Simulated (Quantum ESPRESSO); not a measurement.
CsSO3:

```
CELL_PARAMETERS angstrom
3.14772 1.81734 3.48904
-3.14772 1.81734 3.48904
0.00000 -3.63467 3.48904
ATOMIC_POSITIONS crystal
Cs 0.99637 0.99637 0.99637
S 0.44234 0.44234 0.44234
O 0.53633 0.13943 0.53633
O 0.13943 0.53633 0.53633
O 0.53633 0.53633 0.13943
```

The cell comes from a database or a generator and needn't be the stable form of this composition.

```yaml
Program: Quantum ESPRESSO 7.5
Task: single point
Functional: PBE
Potentials_or_basis: SSSP 1.3 efficiency PBE
Cutoff: 748 eV
Density_cutoff: 5987 eV
k_mesh: 6 × 6 × 6
Occupations: fermi-dirac, width 0.05 eV
Spin: no spin polarisation
```

On this cell: pressure 0.0 GPa; largest force 0.356 eV/Å; band gap on the k mesh none (metal or under the smearing width).

The same run follows on a disturbed copy (atoms moved at random, drawn with an rms of 0.05 Å):

```
Cs S O
1.0
     3.14772    1.81734    3.48904
    -3.14772    1.81734    3.48904
     0.00000   -3.63467    3.48904
Cs S O
1 1 3
Direct
  0.99005 0.99930 0.99940
  0.43987 0.42770 0.43769
  0.53222 0.14783 0.53716
  0.14170 0.54221 0.53728
  0.53530 0.53386 0.14566
```

Question: What does the disturbed cell give?

Answer: The energy (extrapolated to zero smearing) moves by +80.9 meV/atom; pressure 4.7 GPa; largest force 6.489 eV/Å; band gap on the k mesh none (metal or under the smearing width).

Forces on the atoms (eV/Å):
```
Cs   0.095  0.007 -0.219
S   -5.057  1.285  3.858
O    4.694 -2.794 -1.993
O    0.076 -0.218 -0.624
O    0.192  1.721 -1.022
```

Stress tensor (GPa, compression positive):
```
 7.10 -3.88 -2.03
-3.88  6.03  0.46
-2.03  0.46  0.88
```

Caveats: an odd number of electrons without spin polarisation forces a metal; a magnetic or distorted state may lie lower.

Of two timed runs behind this (PBE single point; inputs of 5 atoms), the shorter took 79 s of wall time and the longer 4 min, on one thread of Intel Xeon Platinum 8488C (Sapphire Rapids). Launch command: `OMP_NUM_THREADS=1 pw.x -in pw.in > pw.out`. The hosts were shared with other jobs, which can slow a run.
